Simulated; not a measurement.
# LiTbH4: a trial structure relaxed, part 2 of 3

Where does this trial cell of LiTbH4 go when cell and atoms are let free?

DFT PBE, scalar-relativistic, plane waves, PAW; 4f electrons in the core of a trivalent norm-conserving potential. The steps go on from the part before.

### 3 A loose first relaxation

File input.yaml:

```yaml
crystal:
  lattice:
    - [3.1309817, 0.0, 0.0]
    - [-1.56549085, 2.71150969, 0.0]
    - [0.0, 0.0, 6.80443516]
  atoms:
    - { symbol: Li, position: [0.0, 0.0, 0.5] }
    - { symbol: Tb, position: [0.0, 0.0, 0.0] }
    - { symbol: H, position: [0.33333333, 0.66666667, 0.74444085] }
    - { symbol: H, position: [0.33333333, 0.66666667, 0.25555915] }
    - { symbol: H, position: [0.66666667, 0.33333333, 0.74444085] }
    - { symbol: H, position: [0.66666667, 0.33333333, 0.25555915] }
basis:
  ecutwfc: 690
kpoints:
  mp_grid: { grid: [6, 6, 4] }
hamiltonian:
  xc: pbe
  pseudopotentials:
    kind: paw
    paw: { Tb: "pseudopotentials/pbe/nc/lanthanide_3plus/Tb.nc.paw" }
scf:
  occupations: { method: gaussian, width: 0.1 }
  lower_state_search: "off"
output:
  forces: true
  stress: true
  eigenvalues: true
relax:
  adjacent_minimum: "off"
  f_tol: 0.04
  max_steps: 70
  cell: { stress_tol: 0.4 }
```

Command:

```
$ dft run input.yaml --threads 1 --pin off --max-ram 2560MiB --backend cpu --events-out ev --progress --plain --runs-dir out
```

Standard output:

```text
Warning: RAYON_NUM_THREADS=1 ignored (pool sized by the plan → 1); use --threads N
Tb: read from a norm-conserving record beside PAW files; such a site has no one-centre terms, and under a hybrid no exact exchange with its core (scaled_semilocal), whatever hamiltonian.pseudopotentials.frozen_core_exchange says
Engine: dft, aarch64-unknown-linux-gnu
Pseudopotentials: kind: paw
Pseudopotential: Li, paw, valence charge 3, recommended cutoff 420 eV (normal), Li.paw
Pseudopotential: Tb, nc, valence charge 11, recommended cutoff 680.284656 eV (normal), <dir>
Pseudopotential: H, paw, valence charge 1, recommended cutoff 420 eV (normal), H.paw
Functional definition: PBE
  parameter kappa = 0.804
  parameter beta = 0.06672455060314922
  exchange = pbe_x(kappa = kappa, mu = beta*pi^2/3)
  correlation = pbe_c(beta = beta)
Crystal: 6 atoms, lattice volume = 57.768 Å³
Basis set: ecut = 690 eV, 2381 PW (Γ), exchange–correlation on 54×54×120 points (8 copies of the dense FFT grid, shifted against one another)
Bands: 15, of which v1, the nominal top of the filled ones, is band 9 counted from 1 (8 counted from 0)
Symmetry: 24 space group operations
Space group: P6/mmm (ITA 191), of the structure as read, at distance tolerance 3.9e-5 Å
k-points: 21 of 144
Non-local potential: Li, projectors of the file, l = 0: 3, l = 1: 2, l = 2: 1
Non-local potential: Tb, projectors of the file, l = 0: 2, l = 1: 2, l = 2: 2, l = 3: 1
Non-local potential: H, projectors of the file, l = 0: 2, l = 1: 1
PAW form: soft (Blöchl's): semilocal exchange-correlation on the pseudo side does not see the compensation charge
PAW one-centre angular grid: Li, 110 points (default); XC on 64 Gauss nodes
PAW one-centre angular grid: H, 110 points (default); XC on 64 Gauss nodes
Initial density: superposition of atomic densities (chi_scale 0.1, normalization cell, long waves kept (reshape's long-wave potential 0.40 eV rms))
Initial wavefunctions: pseudopotential atomic-orbital guess
Functional: x = pbe(κ = 0.804, μ = 0.2195149727645171), c = pbe(β = 0.06672455060314922)
SCF iter   1: F=—  HF=-1428.072702 eV  |F-HF|=—  |Δ(HF+E_count)|=         —  Δρ=4.66e-2  dr2=1.66e0  ethr=3.10e-3  ⟨swp⟩=6.5  Hψ=1802  notcnv=0
preconditioner: auto → none  [metal: Δε(μ)=0.051 eV  Ē_g=7.751 eV  σ=0.100 eV  W_gap=0.28  n_scr=4 (ndim 8)  ℏωp=13.8 eV  f_vac=0.000  D(μ)=2.05/eV (n_scr^D=22)  sad-step TF]
SCF iter   2: F=—  HF=-1427.708952 eV  |F-HF|=—  |Δ(HF+E_count)|=   3.64e-1  Δρ=2.17e-2  dr2=4.20e-1  ethr=3.10e-3  ⟨swp⟩=2.5  Hψ=599  notcnv=0  defer=28
SCF iter   3: F=—  HF=-1427.774441 eV  |F-HF|=—  |Δ(HF+E_count)|=   6.55e-2  Δρ=1.66e-2  dr2=1.12e0  ethr=2.33e-3  ⟨swp⟩=3.0  Hψ=517  notcnv=0  defer=28  recentre
SCF iter   4: F=—  HF=-1427.588369 eV  |F-HF|=—  |Δ(HF+E_count)|=   1.86e-1  Δρ=4.95e-3  dr2=2.10e-2  ethr=2.33e-3  ⟨swp⟩=2.7  Hψ=580  notcnv=0  defer=26
SCF iter   5: F=—  HF=-1427.590092 eV  |F-HF|=—  |Δ(HF+E_count)|=   1.72e-3  Δρ=1.54e-3  dr2=7.81e-3  ethr=1.17e-4  ⟨swp⟩=2.0  Hψ=402  notcnv=0  defer=26
SCF iter   6: F=—  HF=-1427.589064 eV  |F-HF|=—  |Δ(HF+E_count)|=   1.03e-3  Δρ=2.84e-4  dr2=5.00e-5  ethr=4.34e-5  ⟨swp⟩=1.4  Hψ=300  notcnv=0  defer=26
SCF iter   7: F=—  HF=-1427.589055 eV  |F-HF|=—  |Δ(HF+E_count)|=   9.12e-6  Δρ=1.31e-4  dr2=1.40e-5  ethr=2.78e-7  ⟨swp⟩=2.8  Hψ=417  notcnv=0  defer=26
SCF iter   8: F=—  HF=-1427.589052 eV  |F-HF|=—  |Δ(HF+E_count)|=   2.88e-6  Δρ=1.14e-5  dr2=5.33e-7  ethr=7.78e-8  ⟨swp⟩=2.3  Hψ=370  notcnv=0  defer=26
SCF iter   9: F=-1427.589052 eV  HF=-1427.589052 eV  |F-HF|=1.68e-8  |Δ(HF+E_count)|=   7.54e-8  Δρ=2.30e-6  dr2=1.89e-8  ethr=5.56e-10  ⟨swp⟩=10.6  Hψ=1593  notcnv=0
SCF 1 converged in 9 iterations: F = -1427.589052 eV  dr2 = 1.89e-8
relax step   1: F+E_penalty+E_count = -1427.58905216 eV  Δ(F+E_penalty+E_count) = +0.000e0 eV  max|allowed force component| = 5.317e-1 eV/Å  Δτ_max = 0.0000 Å  P = -0.629 GPa  Ω = 57.768 Å³  (9 SCF iters, dr2 threshold 1.00e-7 eV, accepted)
Crystal: 6 atoms, lattice volume = 57.386 Å³
Basis set: ecut = 690 eV, 2355 PW (Γ), exchange–correlation on 54×54×120 points (8 copies of the dense FFT grid, shifted against one another)
Initial density: handed on by an earlier stage of this run
Initial wavefunctions: those handed on with the density
iter 1 solved again at ethr=3.88e-4 eV; its pass at ethr=3.10e-3 eV (dr2=6.98e-2 eV) is discarded
SCF iter   1: F=—  HF=-1428.237891 eV  |F-HF|=—  |Δ(HF+E_count)|=         —  Δρ=1.00e-2  dr2=6.99e-2  ethr=3.88e-4  ⟨swp⟩=1.1  Hψ=2342  notcnv=0
preconditioner: auto → none  [metal: Δε(μ)=0.060 eV  Ē_g=7.582 eV  σ=0.100 eV  W_gap=0.31  n_scr=4 (ndim 8)  ℏωp=13.9 eV  f_vac=0.000  D(μ)=3.10/eV (n_scr^D=36)]
SCF iter   2: F=—  HF=-1428.221167 eV  |F-HF|=—  |Δ(HF+E_count)|=   1.67e-2  Δρ=3.90e-3  dr2=8.26e-3  ethr=3.88e-4  ⟨swp⟩=1.6  Hψ=348  notcnv=0
SCF iter   3: F=—  HF=-1428.219724 eV  |F-HF|=—  |Δ(HF+E_count)|=   1.44e-3  Δρ=7.08e-4  dr2=9.70e-4  ethr=4.59e-5  ⟨swp⟩=2.0  Hψ=365  notcnv=0
SCF iter   4: F=—  HF=-1428.219732 eV  |F-HF|=—  |Δ(HF+E_count)|=   8.05e-6  Δρ=7.28e-4  dr2=9.02e-4  ethr=5.39e-6  ⟨swp⟩=2.2  Hψ=384  notcnv=0
SCF iter   5: F=—  HF=-1428.219612 eV  |F-HF|=—  |Δ(HF+E_count)|=   1.20e-4  Δρ=2.26e-4  dr2=6.52e-5  ethr=5.01e-6  ⟨swp⟩=1.1  Hψ=318  notcnv=0
SCF iter   6: F=—  HF=-1428.219601 eV  |F-HF|=—  |Δ(HF+E_count)|=   1.09e-5  Δρ=4.07e-5  dr2=1.85e-6  ethr=3.62e-7  ⟨swp⟩=1.8  Hψ=347  notcnv=0
SCF iter   7: F=-1428.219601 eV  HF=-1428.219601 eV  |F-HF|=5.99e-10  |Δ(HF+E_count)|=   1.56e-7  Δρ=3.41e-6  dr2=5.42e-9  ethr=3.33e-9  ⟨swp⟩=6.9  Hψ=1490  notcnv=0
SCF 2 converged in 7 iterations: F = -1428.219601 eV  dr2 = 5.42e-9
relax step   2: F+E_penalty+E_count = -1428.21960099 eV  Δ(F+E_penalty+E_count) = -6.305e-1 eV  max|allowed force component| = 5.402e-1 eV/Å  Δτ_max = 0.0473 Å  P = -0.657 GPa  Ω = 57.386 Å³  energy of the carried Pulay correction = +1.770e-5 eV  (7 SCF iters, dr2 threshold 6.00e-7 eV, accepted)
Crystal: 6 atoms, lattice volume = 56.437 Å³
Basis set: ecut = 690 eV, 2289 PW (Γ), exchange–correlation on 54×54×120 points (8 copies of the dense FFT grid, shifted against one another)
iter 1 solved again at ethr=3.55e-4 eV; its pass at ethr=3.10e-3 eV (dr2=6.38e-2 eV) is discarded
SCF iter   1: F=—  HF=-1428.771258 eV  |F-HF|=—  |Δ(HF+E_count)|=         —  Δρ=9.37e-3  dr2=6.40e-2  ethr=3.55e-4  ⟨swp⟩=1.3  Hψ=2376  notcnv=0
preconditioner: auto → none  [insulator: Δε(μ)=0.222 eV  Ē_g=7.755 eV  σ=0.100 eV  W_gap=0.74  n_scr=10 (ndim 8)  ℏωp=14.0 eV  f_vac=0.000  D(μ)=0.63/eV (n_scr^D=2)  ε∞_Penn≈4.3]
SCF iter   2: F=—  HF=-1428.753357 eV  |F-HF|=—  |Δ(HF+E_count)|=   1.79e-2  Δρ=2.90e-3  dr2=6.54e-3  ethr=3.55e-4  ⟨swp⟩=2.0  Hψ=492  notcnv=0
SCF iter   3: F=—  HF=-1428.753196 eV  |F-HF|=—  |Δ(HF+E_count)|=   1.61e-4  Δρ=1.58e-3  dr2=4.44e-3  ethr=3.63e-5  ⟨swp⟩=2.4  Hψ=400  notcnv=0
SCF iter   4: F=—  HF=-1428.752272 eV  |F-HF|=—  |Δ(HF+E_count)|=   9.24e-4  Δρ=6.30e-4  dr2=1.45e-4  ethr=2.46e-5  ⟨swp⟩=1.9  Hψ=352  notcnv=0
SCF iter   5: F=—  HF=-1428.752304 eV  |F-HF|=—  |Δ(HF+E_count)|=   3.17e-5  Δρ=7.88e-5  dr2=2.66e-6  ethr=8.04e-7  ⟨swp⟩=2.5  Hψ=449  notcnv=0
SCF iter   6: F=-1428.752305 eV  HF=-1428.752305 eV  |F-HF|=1.46e-8  |Δ(HF+E_count)|=   5.90e-7  Δρ=8.14e-6  dr2=4.39e-8  ethr=3.33e-9  ⟨swp⟩=7.0  Hψ=1581  notcnv=0
SCF 3 converged in 6 iterations: F = -1428.752305 eV  dr2 = 4.39e-8
relax step   3: F+E_penalty+E_count = -1428.75230468 eV  Δ(F+E_penalty+E_count) = -5.327e-1 eV  max|allowed force component| = 4.320e-1 eV/Å  Δτ_max = 0.0572 Å  P = +0.183 GPa  Ω = 56.437 Å³  energy of the carried Pulay correction = +6.221e-5 eV  (6 SCF iters, dr2 threshold 6.00e-7 eV, accepted)
Crystal: 6 atoms, lattice volume = 57.874 Å³
Basis set: ecut = 690 eV, 2383 PW (Γ), exchange–correlation on 54×54×120 points (8 copies of the dense FFT grid, shifted against one another)
iter 1 solved again at ethr=9.81e-5 eV; its pass at ethr=3.10e-3 eV (dr2=1.77e-2 eV) is discarded
SCF iter   1: F=—  HF=-1429.090931 eV  |F-HF|=—  |Δ(HF+E_count)|=         —  Δρ=5.90e-3  dr2=1.81e-2  ethr=9.81e-5  ⟨swp⟩=1.7  Hψ=2491  notcnv=0
preconditioner: auto → none  [insulator: Δε(μ)=0.313 eV  Ē_g=7.661 eV  σ=0.100 eV  W_gap=0.80  n_scr=10 (ndim 8)  ℏωp=13.8 eV  f_vac=0.000  D(μ)=0.63/eV (n_scr^D=2)  ε∞_Penn≈4.2]
SCF iter   2: F=—  HF=-1429.088257 eV  |F-HF|=—  |Δ(HF+E_count)|=   2.67e-3  Δρ=2.69e-3  dr2=3.94e-3  ethr=9.81e-5  ⟨swp⟩=2.0  Hψ=374  notcnv=0
SCF iter   3: F=—  HF=-1429.088059 eV  |F-HF|=—  |Δ(HF+E_count)|=   1.99e-4  Δρ=1.35e-3  dr2=1.14e-3  ethr=2.19e-5  ⟨swp⟩=2.3  Hψ=413  notcnv=0
SCF iter   4: F=—  HF=-1429.087951 eV  |F-HF|=—  |Δ(HF+E_count)|=   1.08e-4  Δρ=3.09e-4  dr2=2.87e-5  ethr=6.31e-6  ⟨swp⟩=2.0  Hψ=376  notcnv=0
SCF iter   5: F=—  HF=-1429.087959 eV  |F-HF|=—  |Δ(HF+E_count)|=   7.98e-6  Δρ=4.32e-5  dr2=6.83e-7  ethr=1.59e-7  ⟨swp⟩=2.8  Hψ=463  notcnv=0
SCF iter   6: F=-1429.087959 eV  HF=-1429.087959 eV  |F-HF|=4.21e-9  |Δ(HF+E_count)|=   2.25e-7  Δρ=3.65e-6  dr2=5.16e-9  ethr=3.33e-9  ⟨swp⟩=7.0  Hψ=1517  notcnv=0
the search or the solves at the SCF's close seem to have found levels that the self-consistency loop had missed (the run counts 1). By its estimate they hold under 1e-12 electrons; where the run keeps them, the occupations were computed again with them
SCF 4 converged in 6 iterations: F = -1429.087959 eV  dr2 = 5.16e-9
relax step   4: F+E_penalty+E_count = -1429.08795934 eV  Δ(F+E_penalty+E_count) = -3.357e-1 eV  max|allowed force component| = 2.352e-1 eV/Å  Δτ_max = 0.0704 Å  P = -1.249 GPa  Ω = 57.874 Å³  energy of the carried Pulay correction = -4.917e-6 eV  (6 SCF iters, dr2 threshold 6.00e-7 eV, accepted)
Crystal: 6 atoms, lattice volume = 57.186 Å³
Basis set: ecut = 690 eV, 2347 PW (Γ), exchange–correlation on 54×54×120 points (8 copies of the dense FFT grid, shifted against one another)
iter 1 solved again at ethr=9.43e-4 eV; its pass at ethr=3.10e-3 eV (dr2=1.70e-1 eV) is discarded
SCF iter   1: F=—  HF=-1429.159504 eV  |F-HF|=—  |Δ(HF+E_count)|=         —  Δρ=1.16e-2  dr2=1.71e-1  ethr=9.43e-4  ⟨swp⟩=1.1  Hψ=2084  notcnv=0
preconditioner: auto → none  [insulator: Δε(μ)=0.258 eV  Ē_g=7.888 eV  σ=0.100 eV  W_gap=0.81  n_scr=10 (ndim 8)  ℏωp=13.9 eV  f_vac=0.000  D(μ)=0.64/eV (n_scr^D=2)  ε∞_Penn≈4.1]
SCF iter   2: F=—  HF=-1429.122657 eV  |F-HF|=—  |Δ(HF+E_count)|=   3.68e-2  Δρ=4.67e-3  dr2=3.58e-2  ethr=9.43e-4  ⟨swp⟩=2.7  Hψ=526  notcnv=0
SCF iter   3: F=—  HF=-1429.113585 eV  |F-HF|=—  |Δ(HF+E_count)|=   9.07e-3  Δρ=2.80e-3  dr2=2.04e-3  ethr=1.99e-4  ⟨swp⟩=2.0  Hψ=485  notcnv=0
SCF iter   4: F=—  HF=-1429.113709 eV  |F-HF|=—  |Δ(HF+E_count)|=   1.24e-4  Δρ=5.67e-4  dr2=9.31e-5  ethr=1.13e-5  ⟨swp⟩=1.9  Hψ=341  notcnv=0
SCF iter   5: F=—  HF=-1429.113724 eV  |F-HF|=—  |Δ(HF+E_count)|=   1.46e-5  Δρ=5.18e-5  dr2=6.59e-7  ethr=5.17e-7  ⟨swp⟩=2.3  Hψ=388  notcnv=0
SCF iter   6: F=-1429.113724 eV  HF=-1429.113724 eV  |F-HF|=3.28e-8  |Δ(HF+E_count)|=   1.15e-7  Δρ=5.92e-6  dr2=4.21e-8  ethr=3.33e-9  ⟨swp⟩=8.5  Hψ=1613  notcnv=0
SCF 5 converged in 6 iterations: F = -1429.113724 eV  dr2 = 4.21e-8
relax step   5: F+E_penalty+E_count = -1429.11372365 eV  Δ(F+E_penalty+E_count) = -2.576e-2 eV  max|allowed force component| = 1.286e-1 eV/Å  Δτ_max = 0.1430 Å  P = +2.416 GPa  Ω = 57.186 Å³  energy of the carried Pulay correction = +2.703e-5 eV  (6 SCF iters, dr2 threshold 6.00e-7 eV, accepted)
Crystal: 6 atoms, lattice volume = 58.530 Å³
Basis set: ecut = 690 eV, 2407 PW (Γ), exchange–correlation on 54×54×120 points (8 copies of the dense FFT grid, shifted against one another)
iter 1 solved again at ethr=1.18e-4 eV; its pass at ethr=3.10e-3 eV (dr2=2.12e-2 eV) is discarded
SCF iter   1: F=—  HF=-1429.137232 eV  |F-HF|=—  |Δ(HF+E_count)|=         —  Δρ=3.64e-3  dr2=2.10e-2  ethr=1.18e-4  ⟨swp⟩=1.8  Hψ=2047  notcnv=0
preconditioner: auto → none  [insulator: Δε(μ)=0.217 eV  Ē_g=7.664 eV  σ=0.100 eV  W_gap=0.74  n_scr=10 (ndim 8)  ℏωp=13.7 eV  f_vac=0.000  D(μ)=0.65/eV (n_scr^D=2)  ε∞_Penn≈4.2]
SCF iter   2: F=—  HF=-1429.132553 eV  |F-HF|=—  |Δ(HF+E_count)|=   4.68e-3  Δρ=1.51e-3  dr2=4.56e-3  ethr=1.17e-4  ⟨swp⟩=2.0  Hψ=470  notcnv=0
SCF iter   3: F=—  HF=-1429.131369 eV  |F-HF|=—  |Δ(HF+E_count)|=   1.18e-3  Δρ=7.76e-4  dr2=1.77e-4  ethr=2.53e-5  ⟨swp⟩=2.1  Hψ=384  notcnv=0
SCF iter   4: F=—  HF=-1429.131366 eV  |F-HF|=—  |Δ(HF+E_count)|=   2.73e-6  Δρ=2.29e-4  dr2=1.35e-5  ethr=9.81e-7  ⟨swp⟩=2.7  Hψ=403  notcnv=0
SCF iter   5: F=-1429.131369 eV  HF=-1429.131369 eV  |F-HF|=5.70e-9  |Δ(HF+E_count)|=   3.07e-6  Δρ=2.36e-5  dr2=1.56e-7  ethr=3.33e-9  ⟨swp⟩=5.7  Hψ=1687  notcnv=0
SCF 6 converged in 5 iterations: F = -1429.131369 eV  dr2 = 1.56e-7
relax step   6: F+E_penalty+E_count = -1429.13136909 eV  Δ(F+E_penalty+E_count) = -1.765e-2 eV  max|allowed force component| = 7.553e-3 eV/Å  Δτ_max = 0.0353 Å  P = +0.091 GPa  Ω = 58.530 Å³  energy of the carried Pulay correction = -3.503e-5 eV  (5 SCF iters, dr2 threshold 6.00e-7 eV, accepted)
Basis set: ecut = 690 eV, 2407 PW (Γ), exchange–correlation on 60×60×100 points (8 copies of the dense FFT grid, shifted against one another)
Initial wavefunctions: pseudopotential atomic-orbital guess (no wavefunctions were taken with the density)
iter 1 solved again at ethr=6.21e-8 eV; its pass at ethr=3.10e-3 eV (dr2=1.12e-5 eV) is discarded
SCF iter   1: F=—  HF=-1429.133945 eV  |F-HF|=—  |Δ(HF+E_count)|=         —  Δρ=2.93e-4  dr2=3.58e-6  ethr=6.21e-8  ⟨swp⟩=4.0  Hψ=2793  notcnv=0
preconditioner: auto → none  [insulator: Δε(μ)=0.235 eV  Ē_g=7.685 eV  σ=0.100 eV  W_gap=0.76  n_scr=10 (ndim 8)  ℏωp=13.7 eV  f_vac=0.000  D(μ)=0.62/eV (n_scr^D=2)  ε∞_Penn≈4.2]
SCF iter   2: F=—  HF=-1429.134001 eV  |F-HF|=—  |Δ(HF+E_count)|=   5.60e-5  Δρ=1.47e-4  dr2=8.47e-7  ethr=1.99e-8  ⟨swp⟩=2.4  Hψ=497  notcnv=0
SCF iter   3: F=—  HF=-1429.134020 eV  |F-HF|=—  |Δ(HF+E_count)|=   1.97e-5  Δρ=9.21e-6  dr2=9.67e-8  ethr=4.71e-9  ⟨swp⟩=2.2  Hψ=498  notcnv=0
SCF iter   4: F=—  HF=-1429.134020 eV  |F-HF|=—  |Δ(HF+E_count)|=   3.13e-9  Δρ=3.22e-6  dr2=5.62e-9  ethr=5.37e-10  ⟨swp⟩=2.4  Hψ=415  notcnv=0
SCF iter   5: F=-1429.134020 eV  HF=-1429.134020 eV  |F-HF|=2.80e-10  |Δ(HF+E_count)|=   4.79e-9  Δρ=8.20e-7  dr2=1.55e-10  ethr=2.13e-11  ⟨swp⟩=6.0  Hψ=1345  notcnv=0
SCF 7 converged in 5 iterations: F = -1429.134020 eV  dr2 = 1.55e-10
relax step   7: F+E_penalty+E_count = -1429.13402029 eV  Δ(F+E_penalty+E_count) = -2.651e-3 eV  max|allowed force component| = 7.726e-3 eV/Å  Δτ_max = 0.0000 Å  P = +0.183 GPa  Ω = 58.530 Å³  stress off target by 1.92e-1 GPa  SCF on the basis re-selected at this cell (its energy is not comparable with the rows above)  (5 SCF iters)
basis re-selected at this cell: Δ(F+E_penalty+E_count) = -2.651e-3 eV, ΔP = +0.092 GPa vs the last step (what re-selecting the basis moved, of the pressure what is left beyond the Pulay correction that the steps carried, after the strain that the cell walked since its last selection, with what the two solves' SCF thresholds leave and, on support functions, any second-order correction that the steps lacked; it is no measure of the basis error at this ecutwfc). The dense FFT grid was sized anew with the basis: this SCF ran on 30×30×50 points, the steps before it on 27×27×60, so part of this shift can come from that change (see relax.cell in the input reference). This SCF's stress stands 1.92e-1 GPa from its target on what of the cell is left free (relax.cell.stress_tol is 4.00e-1 GPa) and its largest allowed force component is 7.73e-3 eV/Å (relax.f_tol is 4.00e-2 eV/Å): within both
SCF converged after 5 iterations
Free energy (F): -1429.134020 eV
Harris-Foulkes:  -1429.134020 eV  (|F-HF|=2.80e-10)
Internal energy: -1429.130905 eV  (E = F + TS)
E sigma→0 (E₀):  -1429.132462 eV
Entropy (-TS):   -0.003116 eV (-0.519 meV/atom)
Fermi energy:    6.855544 eV
--- Per-component energies (eV) ---
  E_band       = -228.944451
  E_kinetic    = 357.887826
  E_local      = -883.357614  (includes V_loc(G=0)·N_el)
  E_nonlocal   = 3.712664
  E_hartree    = 283.799142
  E_xc         = -341.521804
  E_vxc        = -259.769034  (∫ρ·V_xc dr)
  E_paw        = -22.838955  (= ΣΔE_a)
  E_vpaw       = -15.016812  (= ΣTr[D̂ρ^β])
  E_aug_tail   = -0.000033  (compensation charges beyond the density's cutoff)
  E_ewald      = -826.812132
  E_smearing   = -0.003116  (= −TS)
  E_closure    = 0.000000  (closes the sum)
  Σ components = -1429.134020   (vs F -1429.134020, Δ=0.00e0)
--- Forces (eV/Å), atoms counted from 1 ---
  atom   1  Li    -0.00000000     0.00000000     0.00000000
  atom   2  Tb     0.00000000     0.00000000     0.00000000
  atom   3  H      0.00000000     0.00000000     0.00772636
  atom   4  H      0.00000000     0.00000000    -0.00772636
  atom   5  H      0.00000000    -0.00000000     0.00772636
  atom   6  H      0.00000000    -0.00000000    -0.00772636
  max |Σ_I F_I| component: 1.16e-18 eV/Å
--- Stress (GPa, compression-positive) ---
        0.191552       0.000000      -0.000000
        0.000000       0.191552      -0.000000
       -0.000000      -0.000000       0.164766
  P = ⅓ Tr σ = 0.1826 GPa (1.826 kbar)
--- Band table (eV; the first three rows and the last of 21) ---
  k-point 0: bands = ["-41.2580", "-38.6677", "-15.7477", "-14.9553", "-14.9553", "-1.6073", "1.4671", "5.1668", "8.3711", "8.8385", "8.8385", "10.0756", "11.2732", "11.2732", "11.2761"]
  k-point 1: bands = ["-41.2579", "-38.6679", "-15.7469", "-14.9553", "-14.9553", "-1.4565", "1.0392", "5.7024", "8.4378", "8.8472", "8.8472", "9.9582", "10.2701", "11.1723", "11.1723"]
  k-point 2: bands = ["-41.2578", "-38.6680", "-15.7460", "-14.9552", "-14.9552", "-1.2630", "0.6191", "6.2642", "8.5148", "8.8561", "8.8561", "9.5310", "9.8318", "11.0799", "11.0799"]
  k-point 20: bands = ["-41.2545", "-38.5802", "-15.6080", "-15.6080", "-15.5183", "2.4879", "2.4879", "3.0463", "3.0463", "7.6109", "10.4063", "11.0634", "11.0634", "12.0866", "12.0866"]
--- Relaxed structure (6 steps of the walk, 6 accepted, 1 SCFs on fresh bases) ---
  F+E_penalty+E_count = -1429.13402029 eV   max|allowed force component| = 7.726e-3 eV/Å   (the final SCF, on the basis selected at the relaxed cell)
  cell:  # Å, volume = 58.5303 Å³
    - [3.4105739139416342, -8.423130988151783e-34, 1.0399245535362944e-33]
    - [-1.7052869569708171, 2.953643650957977, 1.4769615302190518e-35]
    - [1.3560154370331563e-33, 1.3418902762307276e-33, 5.810257878412993]
  atoms:
    - { symbol: Li, position: [-4.379403226373634e-34, 1.1344743175379431e-35, 0.5000000000000001] }
    - { symbol: Tb, position: [1.7758311522475286e-33, 4.89303705651142e-34, 1.4938849713722578e-34] }
    - { symbol: H, position: [0.3333333333333333, 0.6666666666666666, 0.785969879141597] }
    - { symbol: H, position: [0.3333333333333333, 0.6666666666666666, 0.2140301208584031] }
    - { symbol: H, position: [0.6666666666666666, 0.3333333333333333, 0.785969879141597] }
    - { symbol: H, position: [0.6666666666666666, 0.3333333333333333, 0.2140301208584031] }
```

Run time: 17 s. Hardware: 1 thread of Arm Neoverse V2, shared host; peak memory 0.33 GiB.

The steps of the relaxation:

```csv
step,energy from step 1 (eV/cell),largest force component (eV/Å),pressure (GPa),volume (Å³)
1,0.0000,0.5317,-0.63,57.77
2,-0.6305,0.5402,-0.66,57.39
3,-1.1633,0.4320,0.18,56.44
4,-1.4989,0.2352,-1.25,57.87
5,-1.5247,0.1286,2.42,57.19
6,-1.5423,0.0076,0.09,58.53
7,-1.5450,0.0077,0.18,58.53
```

Step 1 is the start. Step 7 repeats the geometry before it on a plane-wave basis chosen anew for that cell, so its energy need not be comparable with the rows above.

|  | before | after | change |
| --- | --- | --- | --- |
| a (Å) | 3.131 | 3.411 | +8.9 % |
| b (Å) | 3.131 | 3.411 | +8.9 % |
| c (Å) | 6.804 | 5.810 | -14.6 % |
| volume (Å³/atom) | 9.63 | 9.76 | +1.3 % |
| shortest distance (Å) | 1.808 | 1.969 | +8.9 % |
| space group (0.01 Å) | P6/mmm | P6/mmm | same |

Forces and stress were held to the start's 24 operations: a distortion of lower symmetry was not tested.

(Part 2 of 3 ends here.)
